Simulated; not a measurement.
# TiO2: a test of stability by relaxation, part 3 of 3

Aim: for TiO2, disturb the structure and relax it again.

DFT PBE, scalar-relativistic, plane waves, PAW. The steps go on from the part before.

## 10. Changed: occupations.width 0.001, preconditioner kerker, accuracy high, ecutwfc left out

Contents of input.yaml:

```yaml
crystal:
  lattice:
    - [0.0, -3.7992225334, 0.0]
    - [-3.7992225334, 0.0, 0.0]
    - [0.0, 0.0, -9.6968969565]
  atoms:
    - { symbol: Ti, position: [-0.0550321537, 0.0070509065, -0.0491020259] }
    - { symbol: Ti, position: [0.5550321537, 0.4929490935, 0.5491020259] }
    - { symbol: Ti, position: [-0.021820725, 0.6545103971, 0.3001304535] }
    - { symbol: Ti, position: [0.521820725, -0.1545103971, 0.6998695465] }
    - { symbol: O, position: [0.3619447266, 0.5621339854, 0.3085234763] }
    - { symbol: O, position: [1.1380552734, 0.9378660146, 0.7784630767] }
    - { symbol: O, position: [0.0014359357, 0.5926708906, 0.0942707547] }
    - { symbol: O, position: [0.4985640643, -0.0926708906, 0.4927157983] }
    - { symbol: O, position: [0.0598276747, 0.4923424561, 0.4063535319] }
    - { symbol: O, position: [0.4401723253, 0.0076575439, 1.0066599151] }
    - { symbol: O, position: [0.3622867102, 0.5146016995, 0.6836418437] }
    - { symbol: O, position: [1.1377132898, 0.9853983005, 0.2293716033] }
kpoints:
  mp_grid: { grid: [6, 6, 4] }
hamiltonian:
  xc: pbe
scf:
  occupations: { method: gaussian, width: 0.001 }
  mixing: { preconditioner: kerker }
output:
  forces: true
  eigenvalues: true
  stress: true
accuracy: high
```

The run is started by

```sh
$ dft run input.yaml --threads 2 --pin off --max-ram 5120MiB --backend cpu --events-out ev --progress --plain --runs-dir out
```

Log (excerpt; [...] marks lines left out):

```text
Warning: RAYON_NUM_THREADS=2 ignored (pool sized by the plan → 2); use --threads N
[...]
Pseudopotentials: kind: paw
Pseudopotential: Ti, paw, valence charge 12, recommended cutoff 420 eV (normal), Ti.paw
Pseudopotential: O, paw, valence charge 6, recommended cutoff 420 eV (normal), O.paw
Functional definition: PBE
[...]
Crystal: 12 atoms, lattice volume = 139.966 Å³
[...]
  atom   5  O      4.68107009   -23.70147597     3.78016228
  atom   6  O     -2.43595336     7.72481079    -1.32989619
  atom   7  O      0.50816448     1.73233590     5.08244611
  atom   8  O     -6.22560116    -0.59293182    -1.77564752
[...]
--- Stress (GPa, compression-positive) ---
      100.392371       3.491742     -26.507581
        3.491742      62.808439      -4.398181
      -26.507581      -4.398181     111.171369
  P = ⅓ Tr σ = 91.4574 GPa (914.574 kbar)
--- Band table (eV; the first three rows and the last of 76) ---
[...]
```

Wall time 38 s (2 threads of Intel Xeon 6975P-C (Granite Rapids), shared host); peak memory 0.74 GiB.

| run | ending | energy change | pressure (GPa) | gap (eV) | force (eV/Å) | cycles | time |
| --- | --- | --- | --- | --- | --- | --- | --- |
| step 9 | converged | 0 | 91.5 | 0.00 | 63.28 | 14 | 21 s |
| variant | converged | 0.0 meV/atom (σ→0) | 91.5 | 0.00 | 63.29 | 27 | 38 s |

Changing the smearing, mixing and accuracy level leaves the energy as it was (0.0 meV/atom). Cost: 27 SCF cycles against 14, 38 s against 21 s.

## 11. Relaxing from there

Contents of input.yaml:

```yaml
crystal:
  lattice:
    - [0.0, -3.7992225334, 0.0]
    - [-3.7992225334, 0.0, 0.0]
    - [0.0, 0.0, -9.6968969565]
  atoms:
    - { symbol: Ti, position: [-0.0550321537, 0.0070509065, -0.0491020259] }
    - { symbol: Ti, position: [0.5550321537, 0.4929490935, 0.5491020259] }
    - { symbol: Ti, position: [-0.021820725, 0.6545103971, 0.3001304535] }
    - { symbol: Ti, position: [0.521820725, -0.1545103971, 0.6998695465] }
    - { symbol: O, position: [0.3619447266, 0.5621339854, 0.3085234763] }
    - { symbol: O, position: [1.1380552734, 0.9378660146, 0.7784630767] }
    - { symbol: O, position: [0.0014359357, 0.5926708906, 0.0942707547] }
    - { symbol: O, position: [0.4985640643, -0.0926708906, 0.4927157983] }
    - { symbol: O, position: [0.0598276747, 0.4923424561, 0.4063535319] }
    - { symbol: O, position: [0.4401723253, 0.0076575439, 1.0066599151] }
    - { symbol: O, position: [0.3622867102, 0.5146016995, 0.6836418437] }
    - { symbol: O, position: [1.1377132898, 0.9853983005, 0.2293716033] }
basis:
  ecutwfc: 420
kpoints:
  mp_grid: { grid: [6, 6, 4] }
hamiltonian:
  xc: pbe
scf:
  occupations: { method: gaussian, width: 0.05 }
output:
  forces: true
  stress: true
  eigenvalues: true
relax:
  adjacent_minimum: "off"
  f_tol: 0.01
  max_steps: 80
  cell: { stress_tol: 0.1 }
```

The run is started by

```sh
$ dft run input.yaml --threads 2 --pin off --max-ram 5120MiB --backend cpu --events-out ev --progress --plain --runs-dir out
```

Log:

```text
Warning: RAYON_NUM_THREADS=2 ignored (pool sized by the plan → 2); use --threads N
Engine: dft, x86_64-unknown-linux-gnu
Pseudopotentials: kind: paw
Pseudopotential: Ti, paw, valence charge 12, recommended cutoff 420 eV (normal), Ti.paw
Pseudopotential: O, paw, valence charge 6, recommended cutoff 420 eV (normal), O.paw
Functional definition: PBE
  parameter kappa = 0.804
  parameter beta = 0.06672455060314922
  exchange = pbe_x(kappa = kappa, mu = beta*pi^2/3)
  correlation = pbe_c(beta = beta)
Crystal: 12 atoms, lattice volume = 139.966 Å³
Basis set: ecut = 420 eV, 2745 PW (Γ), exchange–correlation on 54×54×144 points (8 copies of the dense FFT grid, shifted against one another)
Bands: 60, of which v1, the nominal top of the filled ones, is band 48 counted from 1 (47 counted from 0)
Symmetry: 1 space group operations
Space group: P1 (ITA 1), of the structure as read, at distance tolerance 5.2e-5 Å
k-points: 76 of 144 (time reversal used)
Non-local potential: Ti, projectors of the file, l = 0: 3, l = 1: 2, l = 2: 3, l = 3: 1
Non-local potential: O, projectors of the file, l = 0: 2, l = 1: 2, l = 2: 1
PAW form: soft (Blöchl's): semilocal exchange-correlation on the pseudo side does not see the compensation charge
PAW one-centre angular grid: Ti, 590 points (default); XC on 64 Gauss nodes
PAW one-centre angular grid: O, 110 points (default); XC on 64 Gauss nodes
Initial density: superposition of atomic densities (neutral atoms: chi_scale 0, normalization atom), corrected by the library's trained network
Initial wavefunctions: pseudopotential atomic-orbital guess
Functional: x = pbe(κ = 0.804, μ = 0.2195149727645171), c = pbe(β = 0.06672455060314922)
SCF iter   1: F=—  HF=-14511.219289 eV  |F-HF|=—  |Δ(HF+E_count)|=         —  Δρ=7.29e-2  dr2=1.68e1  ethr=1.77e-3  ⟨swp⟩=6.7  Hψ=18221  notcnv=0  defer=17
preconditioner: auto → LDOS  [metal: Δε(μ)=0.008 eV  Ē_g=9.671 eV  σ=0.050 eV  W_gap=0.09  n_scr=46 (ndim 8)  ℏωp=25.1 eV  f_vac=0.085  D(μ)=12.71/eV (n_scr^D=168)  β→1.0]
SCF iter   2: F=—  HF=-14510.674330 eV  |F-HF|=—  |Δ(HF+E_count)|=   5.45e-1  Δρ=4.53e-2  dr2=2.98e0  ethr=1.77e-3  ⟨swp⟩=2.2  Hψ=9334  notcnv=0  defer=257
SCF iter   3: F=—  HF=-14510.531216 eV  |F-HF|=—  |Δ(HF+E_count)|=   1.43e-1  Δρ=1.26e-2  dr2=3.32e-1  ethr=1.77e-3  ⟨swp⟩=2.7  Hψ=7530  notcnv=0  defer=257
SCF iter   4: F=—  HF=-14510.527910 eV  |F-HF|=—  |Δ(HF+E_count)|=   3.31e-3  Δρ=5.06e-3  dr2=5.03e-2  ethr=3.45e-4  ⟨swp⟩=2.0  Hψ=5789  notcnv=0  defer=259
SCF iter   5: F=—  HF=-14510.527261 eV  |F-HF|=—  |Δ(HF+E_count)|=   6.49e-4  Δρ=2.95e-3  dr2=1.34e-2  ethr=5.24e-5  ⟨swp⟩=2.0  Hψ=6265  notcnv=0  defer=259
SCF iter   6: F=—  HF=-14510.526825 eV  |F-HF|=—  |Δ(HF+E_count)|=   4.37e-4  Δρ=1.82e-3  dr2=3.68e-3  ethr=1.40e-5  ⟨swp⟩=1.8  Hψ=4843  notcnv=0  defer=259
SCF iter   7: F=—  HF=-14510.526789 eV  |F-HF|=—  |Δ(HF+E_count)|=   3.59e-5  Δρ=1.33e-3  dr2=2.03e-3  ethr=3.84e-6  ⟨swp⟩=2.2  Hψ=5204  notcnv=0  defer=259
SCF iter   8: F=—  HF=-14510.526644 eV  |F-HF|=—  |Δ(HF+E_count)|=   1.45e-4  Δρ=9.62e-4  dr2=1.23e-3  ethr=2.12e-6  ⟨swp⟩=2.0  Hψ=4886  notcnv=0  defer=259
SCF iter   9: F=—  HF=-14510.526593 eV  |F-HF|=—  |Δ(HF+E_count)|=   5.12e-5  Δρ=5.45e-4  dr2=3.45e-4  ethr=1.29e-6  ⟨swp⟩=1.2  Hψ=4315  notcnv=0  defer=259
SCF iter  10: F=—  HF=-14510.526609 eV  |F-HF|=—  |Δ(HF+E_count)|=   1.64e-5  Δρ=1.76e-4  dr2=4.06e-5  ethr=3.59e-7  ⟨swp⟩=2.4  Hψ=5801  notcnv=0  defer=259
SCF iter  11: F=—  HF=-14510.526650 eV  |F-HF|=—  |Δ(HF+E_count)|=   4.01e-5  Δρ=7.24e-5  dr2=5.91e-6  ethr=4.23e-8  ⟨swp⟩=2.7  Hψ=7418  notcnv=0  defer=259
SCF iter  12: F=—  HF=-14510.526650 eV  |F-HF|=—  |Δ(HF+E_count)|=   4.77e-7  Δρ=3.26e-5  dr2=1.31e-6  ethr=6.15e-9  ⟨swp⟩=2.0  Hψ=6149  notcnv=0  defer=259
SCF iter  13: F=—  HF=-14510.526650 eV  |F-HF|=—  |Δ(HF+E_count)|=   5.50e-8  Δρ=1.45e-5  dr2=1.87e-7  ethr=1.37e-9  ⟨swp⟩=2.1  Hψ=6365  notcnv=0  defer=259
SCF iter  14: F=-14510.526650 eV  HF=-14510.526650 eV  |F-HF|=1.62e-8  |Δ(HF+E_count)|=   1.97e-8  Δρ=5.93e-6  dr2=3.43e-8  ethr=1.04e-10  ⟨swp⟩=11.0  Hψ=16762  notcnv=0
SCF 1 converged in 14 iterations: F = -14510.526650 eV  dr2 = 3.43e-8
relax step   1: F+E_penalty+E_count = -14510.52664993 eV  Δ(F+E_penalty+E_count) = +0.000e0 eV  max|allowed force component| = 5.509e1 eV/Å  Δτ_max = 0.0000 Å  P = +91.466 GPa  Ω = 139.966 Å³  (14 SCF iters, dr2 threshold 1.00e-7 eV, accepted)
[... from here on, the SCF cycles and remarks between the steps are left out ...]
relax step   2: F+E_penalty+E_count = -14534.57143306 eV  Δ(F+E_penalty+E_count) = -2.404e1 eV  max|allowed force component| = 2.238e1 eV/Å  Δτ_max = 0.1944 Å  P = +32.096 GPa  Ω = 147.822 Å³  energy of the carried Pulay correction = -3.460e-2 eV  (19 SCF iters, dr2 threshold 1.20e-6 eV, accepted)
relax step   3: F+E_penalty+E_count = -14545.96927344 eV  Δ(F+E_penalty+E_count) = -1.140e1 eV  max|allowed force component| = 1.163e1 eV/Å  Δτ_max = 0.1948 Å  P = +5.234 GPa  Ω = 150.661 Å³  energy of the carried Pulay correction = -4.664e-2 eV  (15 SCF iters, dr2 threshold 1.20e-6 eV, accepted)
relax step   4: F+E_penalty+E_count = -14552.14985289 eV  Δ(F+E_penalty+E_count) = -6.181e0 eV  max|allowed force component| = 4.050e0 eV/Å  Δτ_max = 0.1926 Å  P = -6.814 GPa  Ω = 150.787 Å³  energy of the carried Pulay correction = -4.717e-2 eV  (12 SCF iters, dr2 threshold 1.20e-6 eV, accepted)
relax step   5: F+E_penalty+E_count = -14554.25070965 eV  Δ(F+E_penalty+E_count) = -2.101e0 eV  max|allowed force component| = 1.677e0 eV/Å  Δτ_max = 0.2000 Å  P = -2.774 GPa  Ω = 144.207 Å³  energy of the carried Pulay correction = -1.892e-2 eV  (10 SCF iters, dr2 threshold 1.20e-6 eV, accepted)
relax step   6: F+E_penalty+E_count = -14554.90265259 eV  Δ(F+E_penalty+E_count) = -6.519e-1 eV  max|allowed force component| = 4.096e-1 eV/Å  Δτ_max = 0.2000 Å  P = -0.494 GPa  Ω = 141.167 Å³  energy of the carried Pulay correction = -5.416e-3 eV  (9 SCF iters, dr2 threshold 1.20e-6 eV, accepted)
relax step   7: F+E_penalty+E_count = -14554.99822625 eV  Δ(F+E_penalty+E_count) = -9.557e-2 eV  max|allowed force component| = 5.138e-2 eV/Å  Δτ_max = 0.1365 Å  P = -0.002 GPa  Ω = 139.985 Å³  energy of the carried Pulay correction = -8.469e-5 eV  (9 SCF iters, dr2 threshold 1.20e-6 eV, accepted)
relax step   8: F+E_penalty+E_count = -14554.99969899 eV  Δ(F+E_penalty+E_count) = -1.473e-3 eV  max|allowed force component| = 6.556e-3 eV/Å  Δτ_max = 0.0148 Å  P = +0.059 GPa  Ω = 140.010 Å³  energy of the carried Pulay correction = -1.988e-4 eV  (7 SCF iters, dr2 threshold 5.97e-7 eV, accepted)
relax step   9: F+E_penalty+E_count = -14554.99991404 eV  Δ(F+E_penalty+E_count) = -2.151e-4 eV  max|allowed force component| = 6.544e-3 eV/Å  Δτ_max = 0.0000 Å  P = +0.008 GPa  Ω = 140.010 Å³  stress off target by 3.46e-2 GPa  SCF on the basis re-selected at this cell (its energy is not comparable with the rows above)  (6 SCF iters)
basis re-selected at this cell: Δ(F+E_penalty+E_count) = -2.151e-4 eV, ΔP = -0.051 GPa vs the last step (what re-selecting the basis moved, of the pressure what is left beyond the Pulay correction that the steps carried, after the strain that the cell walked since its last selection, with what the two solves' SCF thresholds leave and, on support functions, any second-order correction that the steps lacked; it is no measure of the basis error at this ecutwfc). This SCF's stress stands 3.46e-2 GPa from its target on what of the cell is left free (relax.cell.stress_tol is 1.00e-1 GPa) and its largest allowed force component is 6.54e-3 eV/Å (relax.f_tol is 1.00e-2 eV/Å): within both
SCF converged after 6 iterations
Free energy (F): -14554.999914 eV
Harris-Foulkes:  -14554.999914 eV  (|F-HF|=4.73e-11)
Internal energy: -14554.999914 eV  (E = F + TS)
E sigma→0 (E₀):  -14554.999914 eV
Fermi energy:    8.008109 eV
--- Per-component energies (eV) ---
  E_band       = -942.768530
  E_kinetic    = 2489.739452
  E_local      = -7233.932106  (includes V_loc(G=0)·N_el)
  E_nonlocal   = 392.748712
  E_hartree    = 2802.885632
  E_xc         = -984.203045
  E_vxc        = -1246.245424  (∫ρ·V_xc dr)
  E_paw        = -5443.470414  (= ΣΔE_a)
  E_vpaw       = -950.870899  (= ΣTr[D̂ρ^β])
  E_aug_tail   = 0.020313  (compensation charges beyond the density's cutoff)
  E_ewald      = -6578.788458
  E_smearing   = -0.000000  (= −TS)
  E_closure    = -0.000000  (closes the sum)
  Σ components = -14554.999914   (vs F -14554.999914, Δ=0.00e0)
--- Forces (eV/Å), atoms counted from 1 ---
  atom   1  Ti     0.00027955     0.00001702    -0.00063816
  atom   2  Ti    -0.00124318     0.00086071    -0.00006584
  atom   3  Ti     0.00145767    -0.00107445     0.00005002
  atom   4  Ti    -0.00080621    -0.00034807     0.00002856
  atom   5  O      0.00047335     0.00176377     0.00548895
  atom   6  O     -0.00170747    -0.00089858     0.00654443
  atom   7  O      0.00176835    -0.00090456     0.00602915
  atom   8  O     -0.00008421     0.00099539     0.00618799
  atom   9  O     -0.00050801     0.00096134    -0.00575513
  atom  10  O      0.00127468    -0.00162387    -0.00608297
  atom  11  O     -0.00147781    -0.00097750    -0.00603330
  atom  12  O      0.00057271     0.00122901    -0.00575335
  max |Σ_I F_I| component: 5.84e-7 eV/Å
--- Stress (GPa, compression-positive) ---
       -0.004905       0.004058      -0.005183
        0.004058      -0.004383       0.001124
       -0.005183       0.001124       0.033879
  P = ⅓ Tr σ = 0.0082 GPa (0.082 kbar)
--- Band table (eV; the first three rows and the last of 76) ---
  k-point 0: bands = ["-49.4307", "-49.4050", "-49.4050", "-49.3791", "-25.8710", "-25.6964", "-25.6964", "-25.6750", "-25.6750", "-25.6546", "-25.6546", "-25.5928", "-25.5928", "-25.5722", "-25.5722", "-25.5161", "-10.5846", "-10.0403", "-10.0402", "-9.5628", "-9.4924", "-9.3564", "-9.3563", "-9.1090", "3.0861", "3.1905", "3.1905", "3.2675", "3.2676", "3.3398", "3.3399", "3.5953", "4.9819", "4.9823", "5.0015", "5.0025", "5.0098", "5.6410", "5.6410", "5.7390", "5.7390", "6.1774", "6.1776", "6.1860", "6.5522", "6.5527", "6.8709", "6.8709", "9.0989", "9.4211", "9.4212", "9.7649", "10.6837", "10.6838", "10.9597", "10.9599", "10.9637", "10.9639", "11.2488", "11.2490"]
[... 3 lines left out ...]
--- Relaxed structure (8 steps of the walk, 8 accepted, 1 SCFs on fresh bases) ---
  F+E_penalty+E_count = -14554.99991404 eV   max|allowed force component| = 6.544e-3 eV/Å   (the final SCF, on the basis selected at the relaxed cell)
  cell:  # Å, volume = 140.0098 Å³
    - [0.00013006838475100222, -3.798398504840284, 0.00010858317068314962]
    - [-3.7983703955073898, 0.00013006838475100222, -0.00033278801108858994]
    - [-0.0008493872163357379, 0.0002771408644974199, -9.704220064373724]
  atoms:
    - { symbol: Ti, position: [-0.00027928182838215604, 0.0004788019668293018, -3.657035247658159e-6] }
    - { symbol: Ti, position: [0.5004332797385889, 0.4995212131899336, 0.49999696534231036] }
    - { symbol: Ti, position: [0.00019417669523271464, 0.5005118591760273, 0.24999909035849838] }
    - { symbol: Ti, position: [0.49962009098290394, -0.0005250768775418549, 0.7500008744792176] }
    - { symbol: O, position: [0.5003551347995651, 0.5004097944671387, 0.29363258428809763] }
    - { symbol: O, position: [0.999639230090494, 0.9992775499133976, 0.7936415075624148] }
    - { symbol: O, position: [-0.0004911706450481087, 0.5004807798482794, 0.04363624140950209] }
    - { symbol: O, position: [0.500513763310756, -0.00037515087951138477, 0.5436384773426087] }
    - { symbol: O, position: [0.00036923192543605334, 0.49960826063566993, 0.4563655652599515] }
    - { symbol: O, position: [0.4996471742737793, 0.0006941983831294509, 0.9563629630571407] }
    - { symbol: O, position: [0.4995036598939101, 0.4995242836137453, 0.7063635479383851] }
    - { symbol: O, position: [1.0004947107627638, 1.0003934865629018, 0.2063658399971207] }
```

It took 3.2 min on 2 threads of Intel Xeon 6975P-C (Granite Rapids), shared host; peak memory 0.79 GiB.

Relaxation path:

```csv
step,energy from step 1 (eV/cell),largest force component (eV/Å),pressure (GPa),volume (Å³)
1,0.0000,55.0883,91.47,139.97
2,-24.0448,22.3778,32.10,147.82
3,-35.4426,11.6299,5.23,150.66
4,-41.6232,4.0498,-6.81,150.79
5,-43.7241,1.6767,-2.77,144.21
6,-44.3760,0.4096,-0.49,141.17
7,-44.4716,0.0514,0.00,139.98
8,-44.4730,0.0066,0.06,140.01
9,-44.4733,0.0065,0.01,140.01
```

Step 1 is the start. Step 9 repeats the geometry before it on a plane-wave basis chosen anew for that cell, so its energy need not be comparable with the rows above.

|  | before | after | change |
| --- | --- | --- | --- |
| a (Å) | 3.799 | 3.798 | 0.0 % |
| b (Å) | 3.799 | 3.798 | 0.0 % |
| c (Å) | 9.697 | 9.704 | +0.1 % |
| α (°) | 90.00 | 89.99 | 0.0 % |
| volume (Å³/atom) | 11.66 | 11.67 | 0.0 % |
| shortest distance (Å) | 1.240 | 1.945 | +56.9 % |
| space group (0.01 Å) | P1 | I4_1/amd | changed |

## 12. Results

This closing draws on all 3 parts. Changes of volume or cell count from the first structure of part 1.

| quantity | value |
| --- | --- |
| cost of the disturbance (test of stability by relaxation, step 3) | 598.0 meV/atom |
| end of the relaxation, from the reference (test of stability by relaxation, step 3) | +0.0 meV/atom |
| final space group (test of stability by relaxation, step 3) | I4_1/amd (tolerance 0.05 Å; reference I4_1/amd) |
| volume change (test of stability by relaxation, step 3) | +0.02 % |
| cost of the disturbance (test of stability by relaxation, step 8) | 3706.1 meV/atom |
| end of the relaxation, from the reference (test of stability by relaxation, step 8) | +0.0 meV/atom |
| final space group (test of stability by relaxation, step 8) | I4_1/amd (tolerance 0.05 Å; reference I4_1/amd) |
| volume change (test of stability by relaxation, step 8) | +0.03 % |
| step 6, run with xc_grid 1 (against step 5) | 0.0 meV/atom |
| step 10, run with occupations.width 0.001, preconditioner kerker, accuracy high, ecutwfc left out (against step 9) | 0.0 meV/atom |

**Reading.** Test of stability by relaxation, step 3: it comes back to the reference (within 1.5 meV/atom), so the structure resists this disturbance. Test of stability by relaxation, step 8: it comes back to the reference (within 1.5 meV/atom), so the structure resists this disturbance. The final runs have no spin polarisation, so a magnetic state may lie lower. Where forces pass 15 eV/Å atoms stand far too close, the PAW spheres overlap strongly and those numbers are rough.
